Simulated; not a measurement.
# SiO2: how settings move the results

Aim, for SiO2: sweep the k-point mesh, then sweep the k-point mesh shifted by half a step.

Computed with an electronic-structure code (DFT LDA, scalar-relativistic, plane waves, PAW, unless a step's input says otherwise).

## (1) Starting point

Symmetry: I-42d, No. 122, tetragonal system. Conventional cell: a = 4.748 Å, b = 4.748 Å, c = 7.488 Å, α = 90.00°, β = 90.00°, γ = 90.00°. Si (site symmetry -4) has 4 O at 1.62 Å in its first shell of neighbours. Around O (site symmetry 2) lie 2 Si at 1.62 Å.

Structure file:

```xyz
6
Lattice="-2.3740 2.3740 3.7440 2.3740 -2.3740 3.7440 2.3740 2.3740 -3.7440" Properties=species:S:1:pos:R:3 pbc="T T T"
Si    0.0000    0.0000    0.0000
Si    0.0000    2.3740    1.8720
O     1.1870    2.9599    2.8080
O     0.5858    1.1870    0.9360
O    -1.1870    1.7882    2.8080
O    -0.5858    3.5611    0.9360
```

The structure comes from the Crystallography Open Database; it is used as listed.

## (2) The base input

Input file input.yaml:

```yaml
crystal:
  lattice:
    - [-2.37405, 2.37405, 3.744]
    - [2.37405, -2.37405, 3.744]
    - [2.37405, 2.37405, -3.744]
  atoms:
    - { symbol: Si, position: [0.0, 0.0, 0.0] }
    - { symbol: Si, position: [0.75, 0.25, 0.5] }
    - { symbol: O, position: [0.99838, 0.625, 0.87338] }
    - { symbol: O, position: [0.375, 0.24838, 0.37338] }
    - { symbol: O, position: [0.75162, 0.125, 0.12662] }
    - { symbol: O, position: [0.875, 0.00162, 0.62662] }
basis:
  ecutwfc: 420
kpoints:
  mp_grid: { grid: [8, 8, 8] }
hamiltonian:
  xc: lda
scf:
  occupations: { method: gaussian, width: 0.02 }
output:
  forces: true
  stress: true
  eigenvalues: true
  populations: true
```

Its results, from an earlier run: -574.2206 eV/atom at zero smearing, pressure -2.94 GPa, largest force 0.288 eV/Å, gap on the mesh 5.82 eV, in 6 SCF cycles and 7.6 s.

## (3) K-point mesh set to 1×1×1

input.yaml, as its differences from that of step 2:

```diff
@@ -15,3 +15,3 @@
 kpoints:
-  mp_grid: { grid: [8, 8, 8] }
+  mp_grid: { grid: [1, 1, 1] }
 hamiltonian:
@@ -24,2 +24 @@
   eigenvalues: true
-  populations: true
```

The run is started by

```sh
dft run input.yaml --threads 1 --pin off --max-ram 2560MiB --backend cpu --events-out ev --progress --plain --runs-dir out
```

Log, shortened:

```text
Warning: RAYON_NUM_THREADS=1 ignored (pool sized by the plan → 1); use --threads N
[...]
Pseudopotentials: kind: paw
Pseudopotential: Si, paw, valence charge 4, recommended cutoff 420 eV (normal), Si.paw
Pseudopotential: O, paw, valence charge 6, recommended cutoff 420 eV (normal), O.paw
Functional definition: SPW92
[...]
Crystal: 6 atoms, lattice volume = 84.406 Å³
Basis set: ecut = 420 eV, 1637 PW (Γ)
Bands: 22, of which v1, the nominal top of the filled ones, is band 16 counted from 1 (15 counted from 0)
Symmetry: 8 space group operations
Space group: I-42d (ITA 122), of the structure as read, at distance tolerance 4.4e-5 Å
k-points: 1
[...]
SCF iter   1: F=—  HF=-3443.983208 eV  |F-HF|=—  |Δ(HF+E_count)|=         —  Δρ=1.16e-2  dr2=5.17e-2  ethr=1.77e-3  ⟨swp⟩=6.0  Hψ=120  notcnv=0
[...]
SCF iter   6: F=-3443.964229 eV  HF=-3443.964229 eV  |F-HF|=1.50e-9  |Δ(HF+E_count)|=   2.87e-7  Δρ=5.11e-6  dr2=8.62e-9  ethr=3.13e-10  ⟨swp⟩=6.0  Hψ=93  notcnv=0
[...]
SCF converged after 6 iterations
Free energy (F): -3443.964229 eV
[...]
E sigma→0 (E₀):  -3443.964229 eV
Fermi energy:    3.844148 eV
[...]
--- Forces (eV/Å), atoms counted from 1 ---
  atom   1  Si    -0.00000000     0.00000000     0.00000000
  atom   2  Si    -0.00000000    -0.00000000     0.00000000
  atom   3  O      0.00000000     0.94397470     0.00000000
  atom   4  O      0.94397470     0.00000000     0.00000000
  atom   5  O      0.00000000    -0.94397470    -0.00000000
  atom   6  O     -0.94397470     0.00000000     0.00000000
[...]
--- Stress (GPa, compression-positive) ---
       -1.081549       0.000000       0.000000
        0.000000      -1.081549       0.000000
        0.000000       0.000000      -5.153763
  P = ⅓ Tr σ = -2.4390 GPa (-24.390 kbar)
--- Band table (eV) ---
  k-point 0: bands = ["-17.9273", "-15.7125", "-15.6872", "-15.6872", "-7.9135", "-4.3525", "-4.3525", "-4.0854", "-1.5101", "-1.0899", "-0.3986", "-0.3986", "-0.3594", "-0.0307", "0.9816", "0.9816", "6.7067", "9.2999", "11.9324", "11.9324", "12.0214"]
```

Run time: 0.59 s. Hardware: 1 thread of Oxide Virtual Turin-like (Zen 5), shared host; peak memory 0.31 GiB.

Result: -573.9940 eV/atom at zero smearing, pressure -2.44 GPa, largest force 0.944 eV/Å and a gap of 5.73 eV on the mesh.

## (4) K-point mesh: 2×2×2

input.yaml, as its differences from that of step 3:

```diff
@@ -15,3 +15,3 @@
 kpoints:
-  mp_grid: { grid: [1, 1, 1] }
+  mp_grid: { grid: [2, 2, 2] }
 hamiltonian:
```

The run is started by

```sh
dft run input.yaml --threads 1 --pin off --max-ram 2560MiB --backend cpu --events-out ev --progress --plain --runs-dir out
```

Log, shortened:

```text
[...]
SCF converged after 6 iterations
Free energy (F): -3445.308415 eV
[...]
E sigma→0 (E₀):  -3445.308415 eV
Fermi energy:    3.741865 eV
[...]
--- Forces (eV/Å), atoms counted from 1 ---
  atom   1  Si     0.00000000    -0.00000000     0.00000000
  atom   2  Si     0.00000000    -0.00000000    -0.00000000
  atom   3  O     -0.00000000    -0.28933723    -0.00000000
  atom   4  O     -0.28933723     0.00000000    -0.00000000
  atom   5  O      0.00000000     0.28933723     0.00000000
  atom   6  O      0.28933723     0.00000000     0.00000000
[...]
--- Stress (GPa, compression-positive) ---
       -2.273678       0.000000       0.000000
        0.000000      -2.273678       0.000000
        0.000000       0.000000      -4.364900
  P = ⅓ Tr σ = -2.9708 GPa (-29.708 kbar)
--- Band table (eV) ---
  k-point 0: bands = ["-18.0120", "-15.8202", "-15.8004", "-15.8004", "-7.9876", "-4.4609", "-4.4609", "-4.1922", "-1.6397", "-1.1979", "-0.5273", "-0.5273", "-0.4928", "-0.1993", "0.8341", "0.8341", "6.6496", "9.2841", "11.9294", "11.9294", "11.9962"]
[...]
```

It took 0.59 s on 1 thread of Oxide Virtual Turin-like (Zen 5), shared host; peak memory 0.33 GiB.

Read-out: -574.2181 eV/atom at zero smearing, pressure -2.97 GPa, largest force 0.289 eV/Å and a gap of 5.82 eV on the mesh.

## (5) K-point mesh set to 4×4×4

input.yaml, as its differences from that of step 4:

```diff
@@ -15,3 +15,3 @@
 kpoints:
-  mp_grid: { grid: [2, 2, 2] }
+  mp_grid: { grid: [4, 4, 4] }
 hamiltonian:
```

The run is started by

```sh
dft run input.yaml --threads 1 --pin off --max-ram 2560MiB --backend cpu --events-out ev --progress --plain --runs-dir out
```

Log, shortened:

```text
[...]
SCF converged after 6 iterations
Free energy (F): -3445.323484 eV
[...]
E sigma→0 (E₀):  -3445.323484 eV
Fermi energy:    3.738673 eV
[...]
--- Forces (eV/Å), atoms counted from 1 ---
  atom   1  Si     0.00000000    -0.00000000     0.00000000
  atom   2  Si    -0.00000000     0.00000000     0.00000000
  atom   3  O     -0.00000000    -0.28792607     0.00000000
  atom   4  O     -0.28792607     0.00000000     0.00000000
  atom   5  O     -0.00000000     0.28792607     0.00000000
  atom   6  O      0.28792607     0.00000000     0.00000000
[...]
--- Stress (GPa, compression-positive) ---
       -2.265571       0.000000      -0.000000
        0.000000      -2.265571       0.000000
        0.000000       0.000000      -4.284260
  P = ⅓ Tr σ = -2.9385 GPa (-29.385 kbar)
--- Band table (eV; the first three rows and the last of 13) ---
  k-point 0: bands = ["-18.0155", "-15.8243", "-15.8044", "-15.8044", "-7.9907", "-4.4647", "-4.4647", "-4.1959", "-1.6438", "-1.2014", "-0.5314", "-0.5314", "-0.4971", "-0.2041", "0.8298", "0.8298", "6.6475", "9.2827", "11.9279", "11.9279", "11.9943"]
[...]
```

Run time: 1.3 s. Hardware: 1 thread of Oxide Virtual Turin-like (Zen 5), shared host; peak memory 0.31 GiB.

Result: -574.2206 eV/atom at zero smearing, pressure -2.94 GPa, largest force 0.288 eV/Å and a gap of 5.82 eV on the mesh.

## (6) K-point mesh: 6×6×6

input.yaml, as its differences from that of step 5:

```diff
@@ -15,3 +15,3 @@
 kpoints:
-  mp_grid: { grid: [4, 4, 4] }
+  mp_grid: { grid: [6, 6, 6] }
 hamiltonian:
```

The run is started by

```sh
dft run input.yaml --threads 1 --pin off --max-ram 2560MiB --backend cpu --events-out ev --progress --plain --runs-dir out
```

Log, shortened:

```text
Warning: RAYON_NUM_THREADS=1 ignored (pool sized by the plan → 1); use --threads N
[...]
[... 4 set-up lines as earlier in the session ...]
[...]
Crystal: 6 atoms, lattice volume = 84.406 Å³
Basis set: ecut = 420 eV, 1637 PW (Γ)
Bands: 22, of which v1, the nominal top of the filled ones, is band 16 counted from 1 (15 counted from 0)
[... 2 set-up lines as earlier in the session ...]
k-points: 30 of 216 (time reversal used)
[...]
SCF iter   1: F=—  HF=-3445.355098 eV  |F-HF|=—  |Δ(HF+E_count)|=         —  Δρ=1.20e-2  dr2=1.09e-1  ethr=1.77e-3  ⟨swp⟩=7.0  Hψ=3884  notcnv=0  defer=1
[...]
SCF iter   6: F=-3445.323727 eV  HF=-3445.323727 eV  |F-HF|=3.54e-10  |Δ(HF+E_count)|=   9.17e-9  Δρ=2.68e-6  dr2=2.30e-9  ethr=3.13e-10  ⟨swp⟩=8.9  Hψ=2879  notcnv=0
[...]
SCF converged after 6 iterations
Free energy (F): -3445.323727 eV
[...]
E sigma→0 (E₀):  -3445.323727 eV
Fermi energy:    3.738671 eV
[...]
--- Forces (eV/Å), atoms counted from 1 ---
  atom   1  Si     0.00000000    -0.00000000     0.00000000
  atom   2  Si     0.00000000     0.00000000     0.00000000
  atom   3  O     -0.00000000    -0.28791257    -0.00000000
  atom   4  O     -0.28791257     0.00000000     0.00000000
  atom   5  O     -0.00000000     0.28791257    -0.00000000
  atom   6  O      0.28791257     0.00000000     0.00000000
[...]
--- Stress (GPa, compression-positive) ---
       -2.265047       0.000000       0.000000
        0.000000      -2.265047       0.000000
        0.000000       0.000000      -4.284208
  P = ⅓ Tr σ = -2.9381 GPa (-29.381 kbar)
--- Band table (eV; the first three rows and the last of 30) ---
[... band rows left out ...]
[...]
```

It took 3.2 s on 1 thread of Oxide Virtual Turin-like (Zen 5), shared host; peak memory 0.34 GiB.

This run gives -574.2206 eV/atom at zero smearing, pressure -2.94 GPa, largest force 0.288 eV/Å and a gap of 5.82 eV on the mesh.

## (7) K-point mesh set to 10×10×10

input.yaml, as its differences from that of step 6:

```diff
@@ -15,3 +15,3 @@
 kpoints:
-  mp_grid: { grid: [6, 6, 6] }
+  mp_grid: { grid: [10, 10, 10] }
 hamiltonian:
@@ -24 +24,5 @@
   eigenvalues: true
+  write_density: true
+  write_potential: true
+  elf: true
+  volumetric_format: npy
```

The run is started by

```sh
dft run input.yaml --threads 1 --pin off --max-ram 2560MiB --backend cpu --events-out ev --progress --plain --runs-dir out
```

Log, shortened:

```text
Warning: RAYON_NUM_THREADS=1 ignored (pool sized by the plan → 1); use --threads N
[...]
[... 4 set-up lines as earlier in the session ...]
[...]
Crystal: 6 atoms, lattice volume = 84.406 Å³
Basis set: ecut = 420 eV, 1637 PW (Γ)
Bands: 22, of which v1, the nominal top of the filled ones, is band 16 counted from 1 (15 counted from 0)
[... 2 set-up lines as earlier in the session ...]
k-points: 102 of 1000 (time reversal used)
[...]
SCF iter   1: F=—  HF=-3445.355066 eV  |F-HF|=—  |Δ(HF+E_count)|=         —  Δρ=1.20e-2  dr2=1.09e-1  ethr=1.77e-3  ⟨swp⟩=7.0  Hψ=13379  notcnv=0
[...]
SCF iter   6: F=-3445.323705 eV  HF=-3445.323705 eV  |F-HF|=4.30e-10  |Δ(HF+E_count)|=   8.05e-9  Δρ=2.66e-6  dr2=2.31e-9  ethr=3.13e-10  ⟨swp⟩=14.0  Hψ=16539  notcnv=0
[...]
SCF converged after 6 iterations
Free energy (F): -3445.323705 eV
[...]
E sigma→0 (E₀):  -3445.323705 eV
Fermi energy:    3.738670 eV
[...]
--- Forces (eV/Å), atoms counted from 1 ---
  atom   1  Si    -0.00000000    -0.00000000    -0.00000000
  atom   2  Si     0.00000000     0.00000000     0.00000000
  atom   3  O     -0.00000000    -0.28788506     0.00000000
  atom   4  O     -0.28788506     0.00000000     0.00000000
  atom   5  O     -0.00000000     0.28788506    -0.00000000
  atom   6  O      0.28788506     0.00000000    -0.00000000
[...]
--- Stress (GPa, compression-positive) ---
       -2.264552      -0.000000       0.000000
        0.000000      -2.264552       0.000000
       -0.000000       0.000000      -4.283893
  P = ⅓ Tr σ = -2.9377 GPa (-29.377 kbar)
--- Band table (eV; the first three rows and the last of 102) ---
[... band rows left out ...]
[...]
```

Wall time 14 s (1 thread of Oxide Virtual Turin-like (Zen 5), shared host); peak memory 0.45 GiB.

The maps below are laid out on this run's own conventional cell (a, b, c = 4.748, 4.748, 7.488 Å).

Density in a lattice plane of the grid's cell (edges 4.75 and 7.49 Å, at 0.000 of the third edge), which holds Si.

Ten even steps from '0' (0.00 e/Å³) to '9' (1.85 e/Å³):
```
0134431000134431
1248973111379842
1137984212489731
0013443101344310
0001121000121100
0000011101110000
0000011111110000
0000001111100000
0000000000000000
0000000000000000
0000000000000000
0000000000000000
0000000000000000
0000000000000000
0000000000000000
0000000000000000
1110000000000011
1111000000000111
0111000000000111
0012110000011210
```
Columns run along the first of these edges and rows up along the second, over one cell in 16 and 20 even steps from the bottom left corner. Atoms in the plane (fractional): Si at (0.00, 0.00), Si at (0.50, 0.75).

ELF in the same plane.

Ten even steps from ' ' (0.00) to '@' (0.81):
```
..--%%@@@@%%**::  ::**%%@@@@%%--
::**@@@@@@@@%%==..==%%@@@@@@@@**
..==%%@@@@@@@@**::**@@@@@@@@%%==
  ::**%%@@@@%%--..--%%@@@@%%**::
  ..--==++==::..==..::==++==--..
        ..::..........::..      
        ..----::::::----..      
      ..::----::..::----::..    
        ........  ........      
                                
                                
                                
                                
                                
                                
  ........              ........
..::----::..          ..::----::
::------..              ..------
......::..              ..::....
++..::==++==::..  ..::==++==::..
```
Columns run along the first of these edges and rows up along the second, over one cell in 16 and 20 even steps from the bottom left corner. Atoms in the plane (fractional): Si at (0.00, 0.00), Si at (0.50, 0.75).

Both are smooth fields of the valence electrons: close to the nuclei they are not physical.

Outside the cores ELF peaks at 0.86 beside O, off the lines to its neighbours, 0.6 Å from O; 0.85 on the O–Si line, 0.7 Å from O.

This run gives -574.2206 eV/atom at zero smearing, pressure -2.94 GPa, largest force 0.288 eV/Å and a gap of 5.82 eV on the mesh.

## (8) K-point mesh: 12×12×12

input.yaml, as its differences from that of step 7:

```diff
@@ -15,3 +15,3 @@
 kpoints:
-  mp_grid: { grid: [10, 10, 10] }
+  mp_grid: { grid: [12, 12, 12] }
 hamiltonian:
@@ -24,5 +24 @@
   eigenvalues: true
-  write_density: true
-  write_potential: true
-  elf: true
-  volumetric_format: npy
```

The run is started by

```sh
dft run input.yaml --threads 1 --pin off --max-ram 2560MiB --backend cpu --events-out ev --progress --plain --runs-dir out
```

Log, shortened:

```text
Warning: RAYON_NUM_THREADS=1 ignored (pool sized by the plan → 1); use --threads N
[...]
[... 4 set-up lines as earlier in the session ...]
[...]
Crystal: 6 atoms, lattice volume = 84.406 Å³
Basis set: ecut = 420 eV, 1637 PW (Γ)
Bands: 22, of which v1, the nominal top of the filled ones, is band 16 counted from 1 (15 counted from 0)
[... 2 set-up lines as earlier in the session ...]
k-points: 163 of 1728 (time reversal used)
[...]
SCF iter   1: F=—  HF=-3445.355094 eV  |F-HF|=—  |Δ(HF+E_count)|=         —  Δρ=1.20e-2  dr2=1.09e-1  ethr=1.77e-3  ⟨swp⟩=7.0  Hψ=21366  notcnv=0  defer=2
[...]
SCF iter   6: F=-3445.323690 eV  HF=-3445.323690 eV  |F-HF|=4.42e-10  |Δ(HF+E_count)|=   6.71e-9  Δρ=2.65e-6  dr2=2.31e-9  ethr=3.13e-10  ⟨swp⟩=9.1  Hψ=15576  notcnv=0
[...]
SCF converged after 6 iterations
Free energy (F): -3445.323690 eV
[...]
E sigma→0 (E₀):  -3445.323690 eV
Fermi energy:    3.738670 eV
[...]
--- Forces (eV/Å), atoms counted from 1 ---
  atom   1  Si     0.00000000    -0.00000000     0.00000000
  atom   2  Si     0.00000000     0.00000000     0.00000000
  atom   3  O     -0.00000000    -0.28788749     0.00000000
  atom   4  O     -0.28788749     0.00000000    -0.00000000
  atom   5  O     -0.00000000     0.28788749    -0.00000000
  atom   6  O      0.28788749     0.00000000     0.00000000
[...]
--- Stress (GPa, compression-positive) ---
       -2.264631       0.000000       0.000000
        0.000000      -2.264631       0.000000
        0.000000       0.000000      -4.283977
  P = ⅓ Tr σ = -2.9377 GPa (-29.377 kbar)
--- Band table (eV; the first three rows and the last of 163) ---
[... band rows left out ...]
[...]
```

It took 13 s on 1 thread of Oxide Virtual Turin-like (Zen 5), shared host; peak memory 0.53 GiB.

This run gives -574.2206 eV/atom at zero smearing, pressure -2.94 GPa, largest force 0.288 eV/Å and a gap of 5.82 eV on the mesh.

## (9) The sweep of the k-point mesh side by side

ΔE: energy per atom at zero smearing, less that of the run at 12×12×12. Pressure is positive in compression.

| mesh | ΔE (meV/atom) | pressure (GPa) | largest change of a force component (eV/Å) | gap on the mesh (eV) | irreducible points | SCF cycles | CPU time |
| --- | --- | --- | --- | --- | --- | --- | --- |
| 1×1×1 | 227 | -2.44 | 1.232 | 5.725 | 1 | 6 | 0.59 s |
| 2×2×2 | 2.55 | -2.97 | 0.001 | 5.815 | 4 | 6 | 0.59 s |
| 4×4×4 | 0.03 | -2.94 | 0.000 | 5.818 | 13 | 6 | 1.3 s |
| 6×6×6 | -0.01 | -2.94 | 0.000 | 5.818 | 30 | 6 | 3.2 s |
| 8×8×8 | -0.01 | -2.94 | 0.000 | 5.818 | 59 | 6 | 7.6 s |
| 10×10×10 | 0.00 | -2.94 | 0.000 | 5.818 | 102 | 6 | 14 s |
| 12×12×12 | 0.00 | -2.94 | 0.000 | 5.818 | 163 | 6 | 13 s |

The times were taken beside other jobs on the same host; read them as orders of magnitude.

(Continued in part 2 of 2.)
